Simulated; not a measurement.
# CaAl2Ge2: from the listed structure to its properties

The task, for CaAl2Ge2: find the equilibrium cell, compute bands, density of states and charges and compare with the cell as listed.

Method: DFT PBEsol, scalar-relativistic, plane waves, PAW.

## 1. The starting structure

The structure is trigonal, space group P-3m1 (No. 164). Conventional cell: a = 4.176 Å, b = 4.176 Å, c = 7.177 Å, α = 90.00°, β = 90.00°, γ = 120.00°. Ca (site symmetry -3m) is surrounded by 6 Ge at 3.06 Å. Al (site symmetry 3m) is surrounded by 4 Ge at 2.53 to 2.63 Å. Around Ge (site symmetry 3m) lie 4 Al at 2.53 to 2.63 Å.

Coordinates:

```cif
data_structure
_symmetry_space_group_name_H-M 'P 1'
_symmetry_Int_Tables_number 1
_cell_length_a 4.1759
_cell_length_b 4.1759
_cell_length_c 7.1767
_cell_angle_alpha 90.000
_cell_angle_beta 90.000
_cell_angle_gamma 120.000
_cell_volume 108.38
loop_
_atom_site_label
_atom_site_type_symbol
_atom_site_fract_x
_atom_site_fract_y
_atom_site_fract_z
_atom_site_occupancy
Ca1 Ca 0.00000 0.00000 0.00000 1
Al1 Al 0.33333 0.66667 0.62930 1
Al2 Al 0.66667 0.33333 0.37070 1
Ge1 Ge 0.33333 0.66667 0.26217 1
Ge2 Ge 0.66667 0.33333 0.73783 1
```

Source of the structure: the Crystallography Open Database.

## 2. Quick check of gap, pressure and forces

Contents of input.yaml:

```yaml
crystal:
  lattice:
    - [4.1759019556, 0.0, 0.0]
    - [-2.0879509778, 3.6164371773, 0.0]
    - [0.0, 0.0, 7.1767]
  atoms:
    - { symbol: Ca, position: [0.0, 0.0, 0.0] }
    - { symbol: Al, position: [0.3333333333, 0.6666666667, 0.6293] }
    - { symbol: Al, position: [0.6666666667, 0.3333333333, 0.3707] }
    - { symbol: Ge, position: [0.3333333333, 0.6666666667, 0.26217] }
    - { symbol: Ge, position: [0.6666666667, 0.3333333333, 0.73783] }
basis:
  ecutwfc: 420
kpoints:
  mp_grid: { grid: [6, 6, 4] }
hamiltonian:
  xc: pbesol
scf:
  occupations: { method: gaussian, width: 0.1 }
output:
  forces: true
  stress: true
  eigenvalues: true
```

The run is started by

```bash
$ dft run input.yaml --threads 1 --pin off --max-ram 2560MiB --backend cpu --events-out ev --progress --plain --runs-dir out
```

The program printed, shortened:

```text
[...]
SCF converged after 7 iterations
Free energy (F): -11351.837198 eV
[...]
E sigma→0 (E₀):  -11351.834900 eV
Entropy (-TS):   -0.004596 eV (-0.919 meV/atom)
Fermi energy:    7.780129 eV
[...]
--- Forces (eV/Å), atoms counted from 1 ---
  atom   1  Ca    -0.00000000     0.00000000     0.00000000
  atom   2  Al    -0.00000000    -0.00000000    -0.04941964
  atom   3  Al     0.00000000     0.00000000     0.04941964
  atom   4  Ge     0.00000000    -0.00000000    -0.12512560
  atom   5  Ge     0.00000000     0.00000000     0.12512560
[...]
--- Stress (GPa, compression-positive) ---
       -0.802910       0.000000       0.000000
       -0.000000      -0.802910      -0.000000
        0.000000      -0.000000      -1.839159
  P = ⅓ Tr σ = -1.1483 GPa (-11.483 kbar)
--- Band table (eV; the first three rows and the last of 24) ---
  k-point 0: bands = ["-33.1234", "-16.0992", "-16.0992", "-16.0976", "-16.0976", "-16.0920", "-16.0917", "-16.0741", "-16.0741", "-16.0735", "-16.0735", "-14.2695", "-14.1987", "-14.1987", "-3.1971", "-1.3238", "2.5315", "6.5168", "6.5168", "7.7571", "8.1392", "8.1392", "8.5347", [...]
[...]
```

Run time: 4.2 s. Hardware: 1 thread of Arm Neoverse V2, shared host; peak memory 0.37 GiB.

From the probe: pressure -1.1 GPa, largest force 0.13 eV/Å, gap on this mesh none (metal). The gap decides the next run's mesh: 12×12×6 points.

## 3. The relaxation

input.yaml: that of step 2 with these lines changed.

```diff
@@ -14,3 +14,3 @@
 kpoints:
-  mp_grid: { grid: [6, 6, 4] }
+  mp_grid: { grid: [12, 12, 6] }
 hamiltonian:
@@ -23 +23,6 @@
   eigenvalues: true
+relax:
+  adjacent_minimum: "off"
+  f_tol: 0.005
+  max_steps: 80
+  cell: { stress_tol: 0.05 }
```

The run is started by

```bash
$ dft run input.yaml --threads 1 --pin off --max-ram 2560MiB --backend cpu --events-out ev --progress --plain --runs-dir out
```

The program printed:

```text
Warning: RAYON_NUM_THREADS=1 ignored (pool sized by the plan → 1); use --threads N
Engine: dft, aarch64-unknown-linux-gnu
Pseudopotentials: kind: paw
Pseudopotential: Ca, paw, valence charge 10, recommended cutoff 420 eV (normal), Ca.paw
Pseudopotential: Al, paw, valence charge 3, recommended cutoff 420 eV (normal), Al.paw
Pseudopotential: Ge, paw, valence charge 14, recommended cutoff 420 eV (normal), Ge.paw
Functional definition: PBEsol
  exchange = pbesol_x
  correlation = pbesol_c
Crystal: 5 atoms, lattice volume = 108.382 Å³
Basis set: ecut = 420 eV, 2057 PW (Γ), exchange–correlation on 60×60×96 points (8 copies of the dense FFT grid, shifted against one another)
Bands: 27, of which v1, the nominal top of the filled ones, is band 22 counted from 1 (21 counted from 0)
Symmetry: 12 space group operations
Space group: P-3m1 (ITA 164), of the structure as read, at distance tolerance 4.8e-5 Å
k-points: 100 of 864
Non-local potential: Ca, projectors of the file, l = 0: 3, l = 1: 2, l = 2: 2
Non-local potential: Al, projectors of the file, l = 0: 2, l = 1: 2, l = 2: 1
Non-local potential: Ge, projectors of the file, l = 0: 2, l = 1: 2, l = 2: 3, l = 3: 1
PAW form: soft (Blöchl's): semilocal exchange-correlation on the pseudo side does not see the compensation charge
PAW frozen core: Ca, regenerated for the run's functional, and the local potential with it (the file was generated under x = pbe(κ = 0.804, μ = 0.2195149727645171), c = pbe(β = 0.06672455060314922))
PAW frozen core: Al, regenerated for the run's functional, and the local potential with it (the file was generated under x = pbe(κ = 0.804, μ = 0.2195149727645171), c = pbe(β = 0.06672455060314922))
PAW frozen core: Ge, regenerated for the run's functional, and the local potential with it (the file was generated under x = pbe(κ = 0.804, μ = 0.2195149727645171), c = pbe(β = 0.06672455060314922))
PAW one-centre angular grid: Ca, 110 points (default); XC on 64 Gauss nodes
PAW one-centre angular grid: Al, 110 points (default); XC on 64 Gauss nodes
PAW one-centre angular grid: Ge, 590 points (default); XC on 64 Gauss nodes
Initial density: superposition of atomic densities (neutral atoms: chi_scale 0, normalization atom), corrected by the library's trained network
Initial wavefunctions: pseudopotential atomic-orbital guess
Functional: x = pbesol(κ = 0.804, μ = 0.12345679012345678), c = pbesol(β = 0.046)
SCF iter   1: F=—  HF=-11351.865601 eV  |F-HF|=—  |Δ(HF+E_count)|=         —  Δρ=2.88e-3  dr2=1.06e-2  ethr=1.77e-3  ⟨swp⟩=7.8  Hψ=13474  notcnv=0
preconditioner: auto → Kerker (q_TF=auto, 2.348 Å⁻¹)  [metal: Δε(μ)=0.039 eV  Ē_g=6.769 eV  σ=0.100 eV  W_gap=0.22  n_scr=22 (ndim 8)  ℏωp=14.3 eV  f_vac=0.000  D(μ)=0.52/eV (n_scr^D=2)]
SCF iter   2: F=—  HF=-11351.864279 eV  |F-HF|=—  |Δ(HF+E_count)|=   1.32e-3  Δρ=1.65e-3  dr2=5.11e-3  ethr=2.41e-5  ⟨swp⟩=2.9  Hψ=5731  notcnv=0
SCF iter   3: F=—  HF=-11351.863564 eV  |F-HF|=—  |Δ(HF+E_count)|=   7.14e-4  Δρ=6.65e-4  dr2=8.21e-4  ethr=1.16e-5  ⟨swp⟩=2.4  Hψ=4858  notcnv=0
SCF iter   4: F=—  HF=-11351.863351 eV  |F-HF|=—  |Δ(HF+E_count)|=   2.14e-4  Δρ=1.90e-4  dr2=4.20e-5  ethr=1.87e-6  ⟨swp⟩=2.0  Hψ=4719  notcnv=0  defer=1
SCF iter   5: F=—  HF=-11351.863309 eV  |F-HF|=—  |Δ(HF+E_count)|=   4.19e-5  Δρ=7.92e-5  dr2=1.08e-5  ethr=9.54e-8  ⟨swp⟩=2.0  Hψ=3830  notcnv=0  defer=1
SCF iter   6: F=—  HF=-11351.863312 eV  |F-HF|=—  |Δ(HF+E_count)|=   2.65e-6  Δρ=1.51e-5  dr2=6.37e-7  ethr=2.46e-8  ⟨swp⟩=2.0  Hψ=3414  notcnv=0  defer=1
SCF iter   7: F=—  HF=-11351.863312 eV  |F-HF|=—  |Δ(HF+E_count)|=   6.66e-8  Δρ=5.10e-6  dr2=1.47e-7  ethr=2.27e-10  ⟨swp⟩=7.7  Hψ=11720  notcnv=0
SCF iter   8: F=-11351.863312 eV  HF=-11351.863312 eV  |F-HF|=1.02e-8  |Δ(HF+E_count)|=   5.70e-9  Δρ=1.71e-6  dr2=1.49e-8  ethr=2.27e-10  ⟨swp⟩=4.3  Hψ=7805  notcnv=0
SCF 1 converged in 8 iterations: F = -11351.863312 eV  dr2 = 1.49e-8
relax step   1: F+E_penalty+E_count = -11351.86331166 eV  Δ(F+E_penalty+E_count) = +0.000e0 eV  max|allowed force component| = 1.476e-1 eV/Å  Δτ_max = 0.0000 Å  P = -1.121 GPa  Ω = 108.382 Å³  (8 SCF iters, dr2 threshold 1.00e-7 eV, accepted)
Crystal: 5 atoms, lattice volume = 105.243 Å³
Basis set: ecut = 420 eV, 2033 PW (Γ), exchange–correlation on 60×60×96 points (8 copies of the dense FFT grid, shifted against one another)
Initial density: handed on by an earlier stage of this run
Initial wavefunctions: those handed on with the density
iter 1 solved again at ethr=7.46e-5 eV; its pass at ethr=3.10e-3 eV (dr2=3.28e-2 eV) is discarded
SCF iter   1: F=—  HF=-11351.888601 eV  |F-HF|=—  |Δ(HF+E_count)|=         —  Δρ=3.09e-3  dr2=3.28e-2  ethr=7.46e-5  ⟨swp⟩=1.0  Hψ=16550  notcnv=0
preconditioner: auto → Kerker (q_TF=auto, 2.359 Å⁻¹)  [metal: Δε(μ)=0.082 eV  Ē_g=6.826 eV  σ=0.100 eV  W_gap=0.44  n_scr=22 (ndim 8)  ℏωp=14.5 eV  f_vac=0.000  D(μ)=0.48/eV (n_scr^D=2)]
SCF iter   2: F=—  HF=-11351.884727 eV  |F-HF|=—  |Δ(HF+E_count)|=   3.87e-3  Δρ=1.81e-3  dr2=1.49e-2  ethr=7.46e-5  ⟨swp⟩=1.1  Hψ=2717  notcnv=0
SCF iter   3: F=—  HF=-11351.881679 eV  |F-HF|=—  |Δ(HF+E_count)|=   3.05e-3  Δρ=4.54e-4  dr2=7.69e-4  ethr=3.38e-5  ⟨swp⟩=2.0  Hψ=3118  notcnv=0
SCF iter   4: F=—  HF=-11351.881471 eV  |F-HF|=—  |Δ(HF+E_count)|=   2.08e-4  Δρ=2.68e-4  dr2=1.36e-4  ethr=1.75e-6  ⟨swp⟩=2.0  Hψ=4799  notcnv=0
SCF iter   5: F=—  HF=-11351.881407 eV  |F-HF|=—  |Δ(HF+E_count)|=   6.38e-5  Δρ=1.08e-4  dr2=2.08e-5  ethr=3.08e-7  ⟨swp⟩=2.0  Hψ=4795  notcnv=0
SCF iter   6: F=—  HF=-11351.881407 eV  |F-HF|=—  |Δ(HF+E_count)|=   5.54e-8  Δρ=3.07e-5  dr2=1.83e-6  ethr=4.72e-8  ⟨swp⟩=2.4  Hψ=3323  notcnv=0
SCF iter   7: F=-11351.881407 eV  HF=-11351.881407 eV  |F-HF|=6.97e-9  |Δ(HF+E_count)|=   2.02e-7  Δρ=7.19e-6  dr2=7.81e-8  ethr=1.14e-9  ⟨swp⟩=6.3  Hψ=11185  notcnv=0
SCF 2 converged in 7 iterations: F = -11351.881407 eV  dr2 = 7.81e-8
relax step   2: F+E_penalty+E_count = -11351.88140716 eV  Δ(F+E_penalty+E_count) = -1.810e-2 eV  max|allowed force component| = 5.624e-2 eV/Å  Δτ_max = 0.0468 Å  P = +0.202 GPa  Ω = 105.243 Å³  energy of the carried Pulay correction = +4.720e-4 eV  (7 SCF iters, dr2 threshold 5.00e-7 eV, accepted)
Crystal: 5 atoms, lattice volume = 105.693 Å³
Basis set: ecut = 420 eV, 2045 PW (Γ), exchange–correlation on 60×60×96 points (8 copies of the dense FFT grid, shifted against one another)
iter 1 solved again at ethr=1.46e-6 eV; its pass at ethr=3.10e-3 eV (dr2=6.42e-4 eV) is discarded
SCF iter   1: F=—  HF=-11351.882302 eV  |F-HF|=—  |Δ(HF+E_count)|=         —  Δρ=5.17e-4  dr2=6.66e-4  ethr=1.46e-6  ⟨swp⟩=2.1  Hψ=13564  notcnv=0
preconditioner: auto → Kerker (q_TF=auto, 2.358 Å⁻¹)  [metal: Δε(μ)=0.068 eV  Ē_g=6.860 eV  σ=0.100 eV  W_gap=0.36  n_scr=22 (ndim 8)  ℏωp=14.4 eV  f_vac=0.000  D(μ)=0.47/eV (n_scr^D=2)]
SCF iter   2: F=—  HF=-11351.882224 eV  |F-HF|=—  |Δ(HF+E_count)|=   7.76e-5  Δρ=2.99e-4  dr2=2.90e-4  ethr=1.46e-6  ⟨swp⟩=1.1  Hψ=2709  notcnv=0
SCF iter   3: F=—  HF=-11351.882164 eV  |F-HF|=—  |Δ(HF+E_count)|=   6.02e-5  Δρ=6.22e-5  dr2=1.16e-5  ethr=6.60e-7  ⟨swp⟩=2.0  Hψ=3132  notcnv=0
SCF iter   4: F=—  HF=-11351.882120 eV  |F-HF|=—  |Δ(HF+E_count)|=   4.36e-5  Δρ=3.56e-5  dr2=2.34e-6  ethr=2.64e-8  ⟨swp⟩=2.0  Hψ=4798  notcnv=0
SCF iter   5: F=—  HF=-11351.882120 eV  |F-HF|=—  |Δ(HF+E_count)|=   4.42e-7  Δρ=1.33e-5  dr2=3.29e-7  ethr=5.33e-9  ⟨swp⟩=2.0  Hψ=4633  notcnv=0
SCF iter   6: F=-11351.882120 eV  HF=-11351.882120 eV  |F-HF|=7.15e-9  |Δ(HF+E_count)|=   2.47e-8  Δρ=3.84e-6  dr2=3.59e-8  ethr=5.27e-10  ⟨swp⟩=5.1  Hψ=9877  notcnv=0
SCF 3 converged in 6 iterations: F = -11351.882120 eV  dr2 = 3.59e-8
relax step   3: F+E_penalty+E_count = -11351.88211974 eV  Δ(F+E_penalty+E_count) = -7.126e-4 eV  max|allowed force component| = 4.563e-3 eV/Å  Δτ_max = 0.0086 Å  P = -0.003 GPa  Ω = 105.693 Å³  energy of the carried Pulay correction = +4.035e-4 eV  (6 SCF iters, dr2 threshold 2.32e-7 eV, accepted)
Initial wavefunctions: pseudopotential atomic-orbital guess (no wavefunctions were taken with the density)
iter 1 solved again at ethr=2.96e-7 eV; its pass at ethr=3.10e-3 eV (dr2=1.30e-4 eV) is discarded
SCF iter   1: F=—  HF=-11351.881810 eV  |F-HF|=—  |Δ(HF+E_count)|=         —  Δρ=1.43e-5  dr2=6.09e-8  ethr=2.96e-7  ⟨swp⟩=3.0  Hψ=19725  notcnv=0
eigensolver tolerance schedule: the retry pair's looser diagonalisation over-reported the residual by 2140.65 of it (diagonalisation noise at 0.26 of the residual, at the tolerance the schedule requests for it); recorded, not acted on — ethr = c·dr2/N_el stays at c = 1.0e-1
preconditioner: auto → Kerker (q_TF=auto, 2.358 Å⁻¹)  [metal: Δε(μ)=0.062 eV  Ē_g=6.855 eV  σ=0.100 eV  W_gap=0.33  n_scr=22 (ndim 8)  ℏωp=14.4 eV  f_vac=0.000  D(μ)=0.47/eV (n_scr^D=2)]
SCF iter   2: F=—  HF=-11351.881768 eV  |F-HF|=—  |Δ(HF+E_count)|=   4.17e-5  Δρ=9.98e-6  dr2=5.33e-8  ethr=1.38e-10  ⟨swp⟩=2.5  Hψ=4999  notcnv=0
SCF iter   3: F=—  HF=-11351.881768 eV  |F-HF|=—  |Δ(HF+E_count)|=   2.73e-8  Δρ=3.94e-6  dr2=1.63e-8  ethr=1.21e-10  ⟨swp⟩=2.0  Hψ=4797  notcnv=0
SCF iter   4: F=—  HF=-11351.881768 eV  |F-HF|=—  |Δ(HF+E_count)|=   1.26e-9  Δρ=9.67e-7  dr2=3.53e-9  ethr=3.70e-11  ⟨swp⟩=2.3  Hψ=4823  notcnv=0
SCF iter   5: F=—  HF=-11351.881768 eV  |F-HF|=—  |Δ(HF+E_count)|=  2.33e-10  Δρ=3.37e-7  dr2=2.94e-10  ethr=8.02e-12  ⟨swp⟩=2.6  Hψ=4241  notcnv=0
SCF iter   6: F=-11351.881768 eV  HF=-11351.881768 eV  |F-HF|=7.28e-12  |Δ(HF+E_count)|=  3.64e-12  Δρ=6.59e-8  dr2=7.41e-12  ethr=1.00e-12  ⟨swp⟩=3.1  Hψ=9343  notcnv=0
SCF 4 converged in 6 iterations: F = -11351.881768 eV  dr2 = 7.41e-12
relax step   4: F+E_penalty+E_count = -11351.88176801 eV  Δ(F+E_penalty+E_count) = +3.517e-4 eV  max|allowed force component| = 4.563e-3 eV/Å  Δτ_max = 0.0000 Å  P = -0.007 GPa  Ω = 105.693 Å³  stress off target by 1.97e-2 GPa  SCF on the basis re-selected at this cell (its energy is not comparable with the rows above)  (6 SCF iters)
basis re-selected at this cell: Δ(F+E_penalty+E_count) = +3.517e-4 eV, ΔP = -0.004 GPa vs the last step (what re-selecting the basis moved, of the pressure what is left beyond the Pulay correction that the steps carried, after the strain that the cell walked since its last selection, with what the two solves' SCF thresholds leave and, on support functions, any second-order correction that the steps lacked; it is no measure of the basis error at this ecutwfc). This SCF's stress stands 1.97e-2 GPa from its target on what of the cell is left free (relax.cell.stress_tol is 5.00e-2 GPa) and its largest allowed force component is 4.56e-3 eV/Å (relax.f_tol is 5.00e-3 eV/Å): within both
SCF converged after 6 iterations
Free energy (F): -11351.881768 eV
Harris-Foulkes:  -11351.881768 eV  (|F-HF|=7.28e-12)
Internal energy: -11351.879427 eV  (E = F + TS)
E sigma→0 (E₀):  -11351.880597 eV
Entropy (-TS):   -0.002341 eV (-0.468 meV/atom)
Fermi energy:    8.101438 eV
--- Per-component energies (eV) ---
  E_band       = -408.871005
  E_kinetic    = 549.144808
  E_local      = -5994.306718  (includes V_loc(G=0)·N_el)
  E_nonlocal   = 925.068411
  E_hartree    = 2584.856987
  E_xc         = -365.861688
  E_vxc        = -359.882697  (∫ρ·V_xc dr)
  E_paw        = -5704.149355  (= ΣΔE_a)
  E_vpaw       = -698.609351  (= ΣTr[D̂ρ^β])
  E_aug_tail   = 0.000642  (compensation charges beyond the density's cutoff)
  E_ewald      = -3348.625459
  E_core_change = 1.992945  (= ΣΔE_core)
  E_smearing   = -0.002341  (= −TS)
  E_closure    = 0.000000  (closes the sum)
  Σ components = -11351.881768   (vs F -11351.881768, Δ=0.00e0)
--- Forces (eV/Å), atoms counted from 1 ---
  atom   1  Ca    -0.00000000     0.00000000     0.00000000
  atom   2  Al     0.00000000     0.00000000    -0.00103036
  atom   3  Al     0.00000000     0.00000000     0.00103036
  atom   4  Ge    -0.00000000     0.00000000    -0.00456349
  atom   5  Ge     0.00000000     0.00000000     0.00456349
  max |Σ_I F_I| component: 4.63e-17 eV/Å
--- Stress (GPa, compression-positive) ---
       -0.019726      -0.000000      -0.000000
        0.000000      -0.019726      -0.000000
       -0.000000      -0.000000       0.017823
  P = ⅓ Tr σ = -0.0072 GPa (-0.072 kbar)
--- Band table (eV; the first three rows and the last of 100) ---
  k-point 0: bands = ["-32.6960", "-15.8643", "-15.8643", "-15.8617", "-15.8617", "-15.8557", "-15.8555", "-15.8372", "-15.8372", "-15.8364", "-15.8364", "-13.8638", "-13.7818", "-13.7818", "-3.0240", "-1.0725", "2.6945", "6.7010", "6.7010", "8.0866", "8.3999", "8.3999", "8.8140", "9.6644", "10.3190", "10.3190", "10.3583"]
  k-point 1: bands = ["-32.6960", "-15.8650", "-15.8650", "-15.8610", "-15.8610", "-15.8557", "-15.8554", "-15.8373", "-15.8373", "-15.8363", "-15.8363", "-13.8639", "-13.7819", "-13.7819", "-2.9742", "-1.2135", "2.9794", "6.7621", "6.7621", "7.5375", "8.1959", "8.1959", "8.4490", "10.0555", "10.3213", "10.3213", "10.8113"]
  k-point 2: bands = ["-32.6960", "-15.8660", "-15.8660", "-15.8600", "-15.8600", "-15.8558", "-15.8553", "-15.8373", "-15.8373", "-15.8363", "-15.8363", "-13.8641", "-13.7819", "-13.7819", "-2.8547", "-1.4929", "3.6822", "6.3565", "6.9307", "6.9307", "7.8083", "7.8083", "8.4593", "9.9923", "10.1302", "10.1302", "11.4320"]
  k-point 99: bands = ["-32.6908", "-15.8659", "-15.8633", "-15.8633", "-15.8577", "-15.8518", "-15.8518", "-15.8369", "-15.8369", "-15.8364", "-15.8356", "-13.8382", "-13.8382", "-13.8364", "-0.6789", "-0.6789", "2.5659", "2.5659", "3.8575", "4.9244", "6.3789", "6.3789", "9.4261", "9.4261", "11.1609", "11.6738", "12.6037"]
--- Relaxed structure (3 steps of the walk, 3 accepted, 1 SCFs on fresh bases) ---
  F+E_penalty+E_count = -11351.88176801 eV   max|allowed force component| = 4.563e-3 eV/Å   (the final SCF, on the basis selected at the relaxed cell)
  cell:  # Å, volume = 105.6929 Å³
    - [4.164548042348018, 8.996443084201125e-34, -1.0293875665716999e-17]
    - [-2.082274021174009, 3.606604399954136, 5.146937832858493e-18]
    - [-1.7691042144967154e-17, -5.701345560108195e-33, 7.036866079859123]
  atoms:
    - { symbol: Ca, position: [-4.36941248769617e-34, -3.372810231870792e-35, -7.418412301374843e-68] }
    - { symbol: Al, position: [0.33333333333333337, 0.6666666666666667, 0.6295830804840808] }
    - { symbol: Al, position: [0.6666666666666666, 0.33333333333333337, 0.37041691951591904] }
    - { symbol: Ge, position: [0.33333333333333337, 0.6666666666666667, 0.2568504560388284] }
    - { symbol: Ge, position: [0.6666666666666666, 0.33333333333333337, 0.7431495439611718] }
```

Wall time 70 s (1 thread of Arm Neoverse V2, shared host); peak memory 0.52 GiB.

The steps of the relaxation:

| step | energy from step 1 (eV/cell) | largest force component (eV/Å) | pressure (GPa) | volume (Å³) |
| --- | --- | --- | --- | --- |
| 1 | 0.0000 | 0.1476 | -1.12 | 108.38 |
| 2 | -0.0181 | 0.0562 | 0.20 | 105.24 |
| 3 | -0.0188 | 0.0046 | 0.00 | 105.69 |
| 4 | -0.0185 | 0.0046 | -0.01 | 105.69 |

Step 1 is the start. Step 4 repeats the geometry before it on a plane-wave basis chosen anew for that cell, so its energy need not be comparable with the rows above.

|  | before | after | change |
| --- | --- | --- | --- |
| a (Å) | 4.176 | 4.165 | -0.3 % |
| b (Å) | 4.176 | 4.165 | -0.3 % |
| c (Å) | 7.177 | 7.037 | -1.9 % |
| volume (Å³/atom) | 21.68 | 21.14 | -2.5 % |
| shortest distance (Å) | 2.534 | 2.534 | 0.0 % |
| space group (0.01 Å) | P-3m1 | P-3m1 | same |

The run keeps the 12 symmetry operations of the start, so it could not have lowered the symmetry.

[end of part 1 of 2]
